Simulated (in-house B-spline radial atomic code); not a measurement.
# Rn³⁴⁺: excited configurations

Aim: the energies of several excited configurations of Rn³⁴⁺ above a reference configuration, each from its own self-consistent run.

Program: in-house B-spline radial atomic code version 1. Level of theory: Dirac-Hartree-Fock, average of configuration, Fermi nucleus, basis-set limit. These are calculated values, not measurements, unless marked.

## Step 1: What is computed

| Quantity | Value |
| --- | --- |
| element | radon (Z = 86) |
| charge | +34 |
| electrons | 52 |
| configuration | [Kr] 4d10 4f6 |
| Hamiltonian | Dirac-Coulomb |
| nucleus | Fermi, rms radius 5.691 fm |

Outer shells as boxes (Hund's rule):

[Kr] 4d10 4f6
```
[Kr] core
4d [↑↓][↑↓][↑↓][↑↓][↑↓]
4f [↑ ][↑ ][↑ ][↑ ][↑ ][↑ ][  ]
```

The boxes draw the filling by Hund's rule, which heavy ions in jj coupling don't follow; these runs average over all states of the configuration.

Input settings:

```ini
Z = 86
electrons = 52.0
configuration = [Kr] 4d10 4f6
hamiltonian = dirac
method = hf
spin_polarised = False
nucleus = fermi
rms_radius = 5.6915
mass_number = 222
atomic_mass = 222.017576017
speed_of_light = 137.035999084
```

The reference is known from an earlier run: -22989.683609 hartree in all. Up to eight levels, counted from the top:

| orbital | occupation | energy (eV) | <r> (bohr) |
| --- | --- | --- | --- |
| 3d5/2 | 6 | -4160.37 | 0.1517 |
| 4s1/2 | 2 | -2256.65 | 0.3440 |
| 4p1/2 | 2 | -2111.73 | 0.3420 |
| 4p3/2 | 4 | -1933.01 | 0.3700 |
| 4d3/2 | 4 | -1697.90 | 0.3635 |
| 4d5/2 | 6 | -1662.65 | 0.3720 |
| 4f5/2 | 2.57143 | -1380.55 | 0.3489 |
| 4f7/2 | 3.42857 | -1371.28 | 0.3525 |

## Step 2: Configuration [Kr] 4d9 4f6 6g1

The settings differ from step 1 so:

```diff
@@ -2,3 +2,3 @@
 electrons = 52.0
-configuration = [Kr] 4d10 4f6
+configuration = [Kr] 4d9 4f6 6g1
 hamiltonian = dirac
```

From the run's result record (rounded, not every field):

```text
status: converged
iterations: 8
energy [hartree]: {"total": -22945.8959845, "kinetic": 27276.7414094, "nuclear": -56007.1804029, "coulomb": 6141.04821997, "exact_exchange": -356.505210954}
breit [hartree]: {"gaunt": 32.49333, "retardation": -3.423972, "frequency_dependence": -0.7165672}
qed [hartree]: {"self_energy": 25.44643, "uehling": -5.751093, "wichmann_kroll": 0.2820989}
recoil [hartree]: 0.03389706
total_with_corrections [hartree]: -22897.5318584
orbitals [hartree, bohr; first row names the columns]:
  - ["name", "occ", "eps", "<r>"]
  - ["1s1/2", 2.0, -3688.8764, 0.015043]
  - ["2s1/2", 2.0, -716.36417, 0.062489]
  - ["2p1/2", 2.0, -689.9376, 0.051088]
  - ["2p3/2", 4.0, -588.68439, 0.060469]
  - ["3s1/2", 2.0, -213.55736, 0.1617]
  - ["3p1/2", 2.0, -201.7, 0.15259]
  - ["3p3/2", 4.0, -178.31823, 0.16915]
  - ["3d3/2", 4.0, -159.37989, 0.14676]
  - ["3d5/2", 6.0, -154.52519, 0.15175]
  - ["4s1/2", 2.0, -84.114254, 0.34285]
  - ["4p1/2", 2.0, -78.764825, 0.34069]
  - ["4p3/2", 4.0, -72.138423, 0.36843]
  - ["4d3/2", 3.6, -63.595595, 0.36127]
  - ["4d5/2", 5.4, -62.285125, 0.36954]
  - ["4f5/2", 2.5714, -51.942036, 0.34582]
  - ["4f7/2", 3.4286, -51.595567, 0.34943]
  - ["6g7/2", 0.44444, -17.748826, 1.1764]
  - ["6g9/2", 0.55556, -17.734221, 1.1781]
sum_r [bohr^k]: {"-1": 651.3329, "1": 12.70339, "2": 5.474916}
energy_minus_base [hartree]: 43.7876247
energy_minus_base_with_corrections [hartree]: 43.7431632
```

Run time: 1.1 s. Hardware: 1 thread, shared host.

energy_minus_base is the energy less that of the reference run.

## Step 3: [Kr] 4d9 4f6 7p1

The settings differ from step 2 so:

```diff
@@ -2,3 +2,3 @@
 electrons = 52.0
-configuration = [Kr] 4d9 4f6 6g1
+configuration = [Kr] 4d9 4f6 7p1
 hamiltonian = dirac
```

Result record:

```text
status: converged
iterations: 8
energy [hartree]: {"total": -22945.0072271, "kinetic": 27276.8504757, "nuclear": -55995.757301, "coulomb": 6130.36189725, "exact_exchange": -356.462298993}
breit [hartree]: {"gaunt": 32.50693, "retardation": -3.426065, "frequency_dependence": -0.7170816}
qed [hartree]: {"self_energy": 25.4477, "uehling": -5.751161, "wichmann_kroll": 0.2821039}
recoil [hartree]: 0.03388655
total_with_corrections [hartree]: -22896.6309211
orbitals [hartree, bohr; first row names the columns]:
  - ["name", "occ", "eps", "<r>"]
  - ["1s1/2", 2.0, -3689.0181, 0.015043]
  - ["2s1/2", 2.0, -716.53777, 0.06249]
  - ["2p1/2", 2.0, -690.10601, 0.051089]
  - ["2p3/2", 4.0, -588.85803, 0.06047]
  - ["3s1/2", 2.0, -213.76823, 0.16171]
  - ["3p1/2", 2.0, -201.90908, 0.1526]
  - ["3p3/2", 4.0, -178.53177, 0.16917]
  - ["3d3/2", 4.0, -159.58533, 0.14678]
  - ["3d5/2", 6.0, -154.73214, 0.15177]
  - ["4s1/2", 2.0, -84.346673, 0.34281]
  - ["4p1/2", 2.0, -78.996944, 0.34064]
  - ["4p3/2", 4.0, -72.368448, 0.36834]
  - ["4d3/2", 3.6, -63.821515, 0.36118]
  - ["4d5/2", 5.4, -62.510531, 0.36945]
  - ["4f5/2", 2.5714, -52.166207, 0.34571]
  - ["4f7/2", 3.4286, -51.819693, 0.34931]
  - ["7p1/2", 0.33333, -17.281252, 1.5003]
  - ["7p3/2", 0.66667, -16.636512, 1.5592]
sum_r [bohr^k]: {"-1": 651.2001, "1": 13.06391, "2": 6.541079}
energy_minus_base [hartree]: 44.6763821
energy_minus_base_with_corrections [hartree]: 44.6441005
```

It took 0.95 s on 1 thread, shared host.

## Step 4: [Kr] 4d9 4f6 8d1

The settings differ from step 3 so:

```diff
@@ -2,3 +2,3 @@
 electrons = 52.0
-configuration = [Kr] 4d9 4f6 7p1
+configuration = [Kr] 4d9 4f6 8d1
 hamiltonian = dirac
```

Result record:

```text
status: converged
iterations: 8
energy [hartree]: {"total": -22939.6478395, "kinetic": 27270.6396161, "nuclear": -55973.0987089, "coulomb": 6119.21301017, "exact_exchange": -356.401756843}
breit [hartree]: {"gaunt": 32.49778, "retardation": -3.424671, "frequency_dependence": -0.716587}
qed [hartree]: {"self_energy": 25.44649, "uehling": -5.751075, "wichmann_kroll": 0.2820981}
recoil [hartree]: 0.03387828
total_with_corrections [hartree]: -22891.2799299
orbitals [hartree, bohr; first row names the columns]:
  - ["name", "occ", "eps", "<r>"]
  - ["1s1/2", 2.0, -3689.2724, 0.015043]
  - ["2s1/2", 2.0, -716.76835, 0.06249]
  - ["2p1/2", 2.0, -690.33941, 0.051089]
  - ["2p3/2", 4.0, -589.08846, 0.060469]
  - ["3s1/2", 2.0, -213.98743, 0.16171]
  - ["3p1/2", 2.0, -202.12792, 0.1526]
  - ["3p3/2", 4.0, -178.74974, 0.16917]
  - ["3d3/2", 4.0, -159.80644, 0.14677]
  - ["3d5/2", 6.0, -154.95291, 0.15176]
  - ["4s1/2", 2.0, -84.553835, 0.34278]
  - ["4p1/2", 2.0, -79.203578, 0.34062]
  - ["4p3/2", 4.0, -72.573352, 0.36831]
  - ["4d3/2", 3.6, -64.029794, 0.36112]
  - ["4d5/2", 5.4, -62.718277, 0.36938]
  - ["4f5/2", 2.5714, -52.375378, 0.34562]
  - ["4f7/2", 3.4286, -52.028673, 0.34922]
  - ["8d3/2", 0.4, -11.544282, 2.1972]
  - ["8d5/2", 0.6, -11.456748, 2.2146]
sum_r [bohr^k]: {"-1": 650.9366, "1": 13.73051, "2": 9.348933}
energy_minus_base [hartree]: 50.0357697
energy_minus_base_with_corrections [hartree]: 49.9950917
```

Run time: 1 s. Hardware: 1 thread, shared host.

## Step 5: Configuration [Kr] 4d10 4f5 7d1

The settings differ from step 4 so:

```diff
@@ -2,3 +2,3 @@
 electrons = 52.0
-configuration = [Kr] 4d9 4f6 8d1
+configuration = [Kr] 4d10 4f5 7d1
 hamiltonian = dirac
```

Result record:

```text
status: converged
iterations: 8
energy [hartree]: {"total": -22954.7123687, "kinetic": 27287.2301798, "nuclear": -56013.6142256, "coulomb": 6130.16384234, "exact_exchange": -358.492165188}
breit [hartree]: {"gaunt": 32.54678, "retardation": -3.431688, "frequency_dependence": -0.7167535}
qed [hartree]: {"self_energy": 25.44675, "uehling": -5.750788, "wichmann_kroll": 0.2820842}
recoil [hartree]: 0.03390402
total_with_corrections [hartree]: -22906.3020776
orbitals [hartree, bohr; first row names the columns]:
  - ["name", "occ", "eps", "<r>"]
  - ["1s1/2", 2.0, -3688.795, 0.015043]
  - ["2s1/2", 2.0, -716.39785, 0.062499]
  - ["2p1/2", 2.0, -689.9386, 0.051097]
  - ["2p3/2", 4.0, -588.71689, 0.060482]
  - ["3s1/2", 2.0, -213.87024, 0.16174]
  - ["3p1/2", 2.0, -201.99244, 0.15264]
  - ["3p3/2", 4.0, -178.63121, 0.16921]
  - ["3d3/2", 4.0, -159.65801, 0.14664]
  - ["3d5/2", 6.0, -154.81263, 0.15161]
  - ["4s1/2", 2.0, -84.482814, 0.34268]
  - ["4p1/2", 2.0, -79.152197, 0.3405]
  - ["4p3/2", 4.0, -72.511551, 0.36813]
  - ["4d3/2", 4.0, -63.868217, 0.36119]
  - ["4d5/2", 6.0, -62.553506, 0.36948]
  - ["4f5/2", 2.1429, -52.314825, 0.34529]
  - ["4f7/2", 2.8571, -51.966591, 0.34889]
  - ["7d3/2", 0.4, -15.545025, 1.6137]
  - ["7d5/2", 0.6, -15.407929, 1.6287]
sum_r [bohr^k]: {"-1": 651.4077, "1": 13.16105, "2": 6.858718}
energy_minus_base [hartree]: 34.9712405
energy_minus_base_with_corrections [hartree]: 34.972944
```

Run time: 0.93 s. Hardware: 1 thread, shared host.

## Step 6: [Kr] 4d10 4f5 7s1

The settings differ from step 5 so:

```diff
@@ -2,3 +2,3 @@
 electrons = 52.0
-configuration = [Kr] 4d10 4f5 7d1
+configuration = [Kr] 4d10 4f5 7s1
 hamiltonian = dirac
```

Result record:

```text
status: converged
iterations: 8
energy [hartree]: {"total": -22957.2069176, "kinetic": 27291.8273385, "nuclear": -56023.5606263, "coulomb": 6133.04788507, "exact_exchange": -358.521514916}
breit [hartree]: {"gaunt": 32.55104, "retardation": -3.431838, "frequency_dependence": -0.7165883}
qed [hartree]: {"self_energy": 25.45668, "uehling": -5.753029, "wichmann_kroll": 0.282189}
recoil [hartree]: 0.03391951
total_with_corrections [hartree]: -22908.7845458
orbitals [hartree, bohr; first row names the columns]:
  - ["name", "occ", "eps", "<r>"]
  - ["1s1/2", 2.0, -3688.7233, 0.015043]
  - ["2s1/2", 2.0, -716.34891, 0.062498]
  - ["2p1/2", 2.0, -689.88309, 0.051097]
  - ["2p3/2", 4.0, -588.66323, 0.060482]
  - ["3s1/2", 2.0, -213.82077, 0.16174]
  - ["3p1/2", 2.0, -201.93849, 0.15264]
  - ["3p3/2", 4.0, -178.57658, 0.16921]
  - ["3d3/2", 4.0, -159.60301, 0.14664]
  - ["3d5/2", 6.0, -154.75744, 0.15161]
  - ["4s1/2", 2.0, -84.432624, 0.34263]
  - ["4p1/2", 2.0, -79.096086, 0.3405]
  - ["4p3/2", 4.0, -72.455559, 0.36813]
  - ["4d3/2", 4.0, -63.80969, 0.36121]
  - ["4d5/2", 6.0, -62.495026, 0.36949]
  - ["4f5/2", 2.1429, -52.256903, 0.34529]
  - ["4f7/2", 2.8571, -51.908664, 0.34889]
  - ["7s1/2", 1.0, -17.95733, 1.4695]
sum_r [bohr^k]: {"-1": 651.5234, "1": 13.00784, "2": 6.311339}
energy_minus_base [hartree]: 32.4766916
energy_minus_base_with_corrections [hartree]: 32.4904758
```

Wall time 0.84 s (1 thread, shared host).

## Step 7: Energies above the reference

| net move | configuration | energy above the reference (eV) | with Breit, QED, recoil (eV) | largest <r> (bohr) |
| --- | --- | --- | --- | --- |
| 4f → 7s | [Kr] 4d10 4f5 7s1 | 883.74 | 884.11 | 1.47 |
| 4f → 7d | [Kr] 4d10 4f5 7d1 | 951.62 | 951.66 | 1.63 |
| 4d → 6g | [Kr] 4d9 4f6 6g1 | 1191.52 | 1190.31 | 1.18 |
| 4d → 7p | [Kr] 4d9 4f6 7p1 | 1215.71 | 1214.83 | 1.56 |
| 4d → 8d | [Kr] 4d9 4f6 8d1 | 1361.54 | 1360.44 | 2.21 |

Quantum defects of the promoted electron, δ = n − ζ/√(−2ε) with ζ = 35 and ε its orbital energy in hartree:

| promotion | δ |
| --- | --- |
| 4f → 7s | 1.160 |
| 4f → 7d | 0.706 |
| 4d → 6g | 0.124 |
| 4d → 7p | 0.971 |
| 4d → 8d | 0.699 |

The energies run from 883.74 eV (4f → 7s) to 1361.54 eV (4d → 8d). Two partly filled shells share a symmetry and can mix in the average, which may lower the energy, for: 4d → 8d. These are averages over configurations, without correlation, not spectroscopic levels.
